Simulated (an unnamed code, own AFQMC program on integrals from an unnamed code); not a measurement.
# GeHO (doublet): quantum Monte Carlo beside coupled cluster at angle O2–Ge1–H3 = 140.2°, cc-pVDZ, part 2 of 2

unnamed code, Gaussian basis, and an in-house AFQMC program on its integrals; all values are calculated; cc-pVDZ, frozen cores.

### Step 9. CCSDT(Q) on UHF

in.yaml reads:

```yaml
crystal:
  periodic: [false, false, false]
  atoms:
    - {symbol: Ge, position_ang: [0.000000, 0.031994, 0.279326]}
    - {symbol: O, position_ang: [0.000000, -0.222923, -1.352292]}
    - {symbol: H, position_ang: [0.000000, 1.232799, 1.335008]}
basis:
  gaussian: {orbitals: cc-pVDZ}
magnetization: {spin_polarized: true, initial_magnetization: 1}
correlation: {method: ccsdt_q, electrons: outside_noble_gas}
```

Command:

```
dft run in.yaml --threads 1 --pin off --events-out ev --progress --plain --max-ram 1382MiB
```

Output (excerpt; [...] marks lines left out):

```text
Functional definition: HF
  name "HF"
  cite "Fock, Z. Phys. 61, 126 (1930) doi:10.1007/BF01340294"
  parent pbe
[...]
854 factors; integrals over basis functions are off by at most 1.6e-7 eV
[...]
mean field -58523.32715198 eV, -2150.6926042993 hartree, gradient 1.7e-6 eV, S^2 1.196123; 20 other end points of the search recorded, 0 dependent functions left out
determinant -58523.32715198 eV, -2150.6926042993 hartree, with singles and doubles -58531.12270113 eV, -2150.9790854467 hartree
determinant -58523.31991929 eV, -2150.6923385030 hartree, with singles and doubles -58531.16230101 eV, -2150.9805407155 hartree
determinant -58523.30357554 eV, -2150.6917378811 hartree, with singles and doubles -58531.15650301 eV, -2150.9803276429 hartree
determinant -58522.16513788 eV, -2150.6499010690 hartree, with singles and doubles -58529.04945963 eV, -2150.9028952268 hartree
[...]
determinant -58523.32715198 eV, -2150.6926042993 hartree, with singles and doubles -58531.16203170 eV, -2150.9805308185 hartree
determinant -58523.31991929 eV, -2150.6923385030 hartree, with singles and doubles -58531.16365586 eV, -2150.9805905053 hartree
determinant -58523.30357554 eV, -2150.6917378811 hartree, with singles and doubles -58531.16345999 eV, -2150.9805833072 hartree
15 core orbitals not correlated: weight in the atoms' cores, before any rotation towards them, 0.992 or more for the frozen orbitals, at most 0.010 for the correlated occupied ones
reference -58523.31991929 eV, -2150.6923385030 hartree; 6, 5 occupied and 25, 26 virtual orbitals, 854 factors
second order -7.66846909 eV of doubles, -0.00000000 eV of singles
cycle   1  -7.23862874 eV  change    4.3e-1 eV  update   1.8e-1
[...]
cycle  23  -8.23963655 eV  change    5.2e-7 eV  update   7.8e-7
perturbative correction -0.06045056 eV, -0.0022215169 hartree
Total energy: -58531.62000639 eV, -2150.9973610780 hartree
```

Wall time 31 s (1 thread of Arm Neoverse V2, shared host); peak memory 0.26 GiB.

From the report: ⟨S²⟩ of the determinant 0.779 (pure doublet: 0.75); correlation -8.3001 eV; T1 0.040; largest double amplitude 0.11.

### Step 10. Phaseless AFQMC, CISD trial on UHF

It reads the integrals that the CCSD(T) run on this determinant wrote.

Command:

```
afqmc ham --method phaseless --trial cisd --walkers 60 --populations 1 --least-time 40 --time-step 0.005 --steps-per-block 50 --equilibration-blocks 28 --max-blocks 300 --target-error 0.0004 --factor-cut 1e-05 --start spin_pure --seed 4486 --release-times 0.24,0.51,0.99,1.62,2.4 --release-step 0.03 --release-every 4 --taylor-order 6
```

Output:

```text
orbitals 31  electrons 6 5  factors 236 of 503
reference energy -2150.69233267 Eh
CCSD correlation -0.28825209 Eh in 15 cycles, weight of the determinant in the CISD state 0.8575
energy of the start -2150.979161 Eh
 block  time / (1/Eh)  mean weight  energy / Eh
     1     0.250  0.9993  -2150.979464
     2     0.500  1.0012  -2150.980044
     3     0.750  0.9996  -2150.993605
     4     1.000  0.9998  -2150.985654
     5     1.250  0.9992  -2150.987627
     6     1.500  0.9990  -2150.984443
     7     1.750  0.9953  -2150.989522
     8     2.000  0.9999  -2150.993071
     9     2.250  1.0021  -2150.987436
    10     2.500  1.0007  -2150.994385
    17     4.250  1.0019  -2150.996568
    25     6.250  0.9975  -2150.997683
    33     8.250  1.0025  -2151.010362
    41    10.250  1.0012  -2151.008745
    49    12.250  1.0010  -2150.993734
    57    14.250  0.9986  -2151.008701
    65    16.250  0.9993  -2150.985385
    73    18.250  0.9978  -2151.004581
    81    20.250  1.0020  -2150.995166
    89    22.250  1.0005  -2150.989848
    97    24.250  0.9997  -2151.017055
   105    26.250  0.9989  -2151.035978
   113    28.250  0.9979  -2150.983481
   121    30.250  1.0012  -2151.000725
   129    32.250  1.0001  -2151.001859
   137    34.250  1.0027  -2150.991242
   145    36.250  0.9986  -2151.004704
   153    38.250  1.0005  -2151.017450
   161    40.250  0.9962  -2151.004179
   169    42.250  1.0005  -2151.010952
   177    44.250  0.9980  -2150.994176
   185    46.250  0.9969  -2150.983051
   193    48.250  0.9992  -2150.983709
   201    50.250  1.0024  -2150.977991
   209    52.250  0.9986  -2151.012820
   217    54.250  0.9989  -2150.990094
   225    56.250  0.9998  -2150.985390
   233    58.250  0.9978  -2150.983817
   241    60.250  1.0002  -2150.982270
   249    62.250  0.9994  -2151.005795
   257    64.250  1.0023  -2150.994414
   265    66.250  1.0019  -2150.991003
   273    68.250  0.9990  -2150.998554
   281    70.250  0.9975  -2150.984945
   289    72.250  1.0014  -2150.990301
   297    74.250  1.0002  -2150.994905
   305    76.250  0.9998  -2150.993768
   313    78.250  1.0037  -2151.021308
   321    80.250  1.0007  -2150.989539
blocks merged  error / Eh  count
     1  0.000835  300
     2  0.001054  150
     4  0.001345  75
     8  0.001669  37
    16  0.001881  18
    32  0.002248  9
released: time / (1/Eh)  energy / Eh  error  mean overlap
  0.24  -2150.998718  0.001420  1.0004
  0.51  -2150.998467  0.001462  0.9964
  0.99  -2150.998721  0.001256  0.9831
  1.62  -2150.998558  0.001185  0.9826
  2.40  -2150.996679  0.001877  1.0103
energy -2150.998498 +/- 0.001881 Eh
```

Energy -58531.6509 ± 0.0512 eV. The run doesn't count as converged. Caveats: constraint bias not in the error; halves of the run differ; error above the target.

### Step 11. Phaseless AFQMC, single-determinant trial on UHF

It reads the integrals that the CCSD(T) run on this determinant wrote.

Command:

```
afqmc ham --method phaseless --trial hf --walkers 120 --populations 1 --least-time 40 --time-step 0.005 --steps-per-block 20 --equilibration-blocks 112 --max-blocks 600 --target-error 0.0012000000000000001 --factor-cut 1e-05 --start spin_pure --seed 850 --taylor-order 6
```

Output:

```text
orbitals 31  electrons 6 5  factors 236 of 503
reference energy -2150.69233267 Eh
CCSD correlation -0.28825209 Eh in 15 cycles, weight of the determinant in the CISD state 0.8575
energy of the start -2150.693014 Eh
 block  time / (1/Eh)  mean weight  energy / Eh
     1     0.100  1.0021  -2150.771695
     2     0.200  0.9998  -2150.828772
     3     0.300  1.0013  -2150.850729
     4     0.400  1.0042  -2150.882428
     5     0.500  1.0040  -2150.905544
     6     0.600  1.0026  -2150.911343
     7     0.700  0.9996  -2150.919284
     8     0.800  0.9980  -2150.938641
     9     0.900  1.0019  -2150.935182
    10     1.000  1.0019  -2150.950148
    18     1.800  0.9993  -2150.943169
    35     3.500  1.0013  -2150.965413
    52     5.200  0.9998  -2150.951079
    69     6.900  1.0011  -2150.971048
    86     8.600  0.9993  -2151.032591
   103    10.300  1.0018  -2150.975256
   120    12.000  0.9989  -2151.020986
   137    13.700  0.9984  -2150.953039
   154    15.400  1.0001  -2150.986863
   171    17.100  1.0010  -2150.967795
   188    18.800  1.0004  -2151.040547
   205    20.500  1.0031  -2151.019963
   222    22.200  0.9999  -2150.963734
   239    23.900  1.0014  -2151.003045
   256    25.600  1.0012  -2151.009333
   273    27.300  0.9997  -2151.020254
   290    29.000  1.0004  -2150.991420
   307    30.700  0.9998  -2150.990796
   324    32.400  1.0016  -2151.004179
   341    34.100  1.0012  -2150.994860
   358    35.800  0.9998  -2151.010593
   375    37.500  0.9997  -2150.996811
   392    39.200  0.9993  -2151.012318
   409    40.900  0.9971  -2150.967493
   426    42.600  1.0014  -2151.049456
   443    44.300  0.9985  -2150.989195
   460    46.000  0.9982  -2150.996056
   477    47.700  1.0001  -2150.975350
   494    49.400  1.0006  -2151.104990
   511    51.100  0.9995  -2150.996947
   528    52.800  1.0016  -2150.962451
   545    54.500  1.0009  -2151.041648
   562    56.200  0.9992  -2150.945920
   579    57.900  0.9980  -2150.952775
   596    59.600  0.9978  -2150.973852
   613    61.300  1.0012  -2150.993618
   630    63.000  1.0004  -2151.023913
   647    64.700  0.9993  -2150.975452
   664    66.400  0.9971  -2151.042878
   681    68.100  0.9995  -2151.022139
   698    69.800  0.9989  -2151.004480
blocks merged  error / Eh  count
     1  0.001547  600
     2  0.002036  300
     4  0.002558  150
     8  0.003185  75
    16  0.003276  37
    32  0.002804  18
    64  0.002090  9
energy -2150.998218 +/- 0.003276 Eh
```

Energy -58531.6433 ± 0.0891 eV. Caveats: constraint bias not in the error; error above the target.

### Step 12. Free-projection AFQMC, CISD trial on UHF

It reads the integrals that the CCSD(T) run on this determinant wrote.

Command:

```
afqmc ham --method free --trial cisd --walkers 60 --time-step 0.03 --max-blocks 80 --target-error 0.0004 --factor-cut 1e-05 --seed 9877 --times 0,0.21,0.42,0.81,1.2,1.8,2.4,3 --taylor-order 8
```

Output:

```text
orbitals 31  electrons 6 5  factors 236 of 503
reference energy -2150.69233267 Eh
CCSD correlation -0.28825209 Eh in 15 cycles, weight of the determinant in the CISD state 0.8575
repeat  energy at the last time / Eh  error
    10  -2150.995973  0.003802
    20  -2150.996311  0.002408
    30  -2150.995760  0.001699
    40  -2150.995087  0.001468
    50  -2150.995736  0.001381
    60  -2150.994907  0.001326
    70  -2150.995197  0.001212
    80  -2150.995660  0.001107
time / (1/Eh)  energy / Eh  error  mean overlap
  0.00  -2150.980345  0.000414  1.1654
  0.21  -2150.986843  0.000437  1.1674
  0.42  -2150.990256  0.000450  1.1641
  0.81  -2150.993293  0.000541  1.1580
  1.20  -2150.995430  0.000605  1.1477
  1.80  -2150.994055  0.000718  1.1678
  2.40  -2150.995410  0.000990  1.1526
  3.00  -2150.995660  0.001107  1.1596
energy -2150.995660 +/- 0.001107 Eh
```

Energy -58531.5737 ± 0.0301 eV. Caveats: remainder of the start not in the error; error above the target.

### Step 13. AFQMC on the ladder

On the UHF determinant, counted from CCSDT(Q) (a yardstick, not exact):

| level | energy (eV) | from CCSDT(Q) (meV) | statistical error (meV) |
| --- | --- | --- | --- |
| HF | -58523.3198 | +8300.2 |  |
| MP2 | -58530.9882 | +631.8 |  |
| CCSD | -58531.1635 | +456.5 |  |
| CCSD(T) | -58531.5279 | +92.1 |  |
| CCSDT(Q) | -58531.6200 | 0.0 |  |
| Phaseless AFQMC, single-determinant trial, step 0.005, 120 walkers | -58531.6433 | -23.3 | 89.1 |
| Free-projection AFQMC, CISD trial, step 0.03, 60 walkers | -58531.5737 | +46.3 | 30.1 |

The functionals' totals stand on their own zeros and serve differences with other points: PBE -58568.090 eV; r2SCAN -58577.318 eV; PBE0 -58569.144 eV; B3LYP -58579.827 eV; wB97M-V -58574.701 eV; B2PLYP -58565.646 eV.

### Step 14. Results

What follows sums up all 2 parts.

```
                                                      quantity             value
                                  CCSD(T) on UHF from CCSDT(Q)         +92.1 meV
Phaseless AFQMC, single-determinant trial on UHF from CCSDT(Q)  -23.3 ± 89.1 meV
        Free-projection AFQMC, CISD trial on UHF from CCSDT(Q)  +46.3 ± 30.1 meV
```

Free projection has no constraint; at the last time it gives +46.3 ± 30.1 meV, and from a start that isn't spin pure other spins can mix in. Error bars are statistical and leave out the constraint, the time step and what remains of the start.
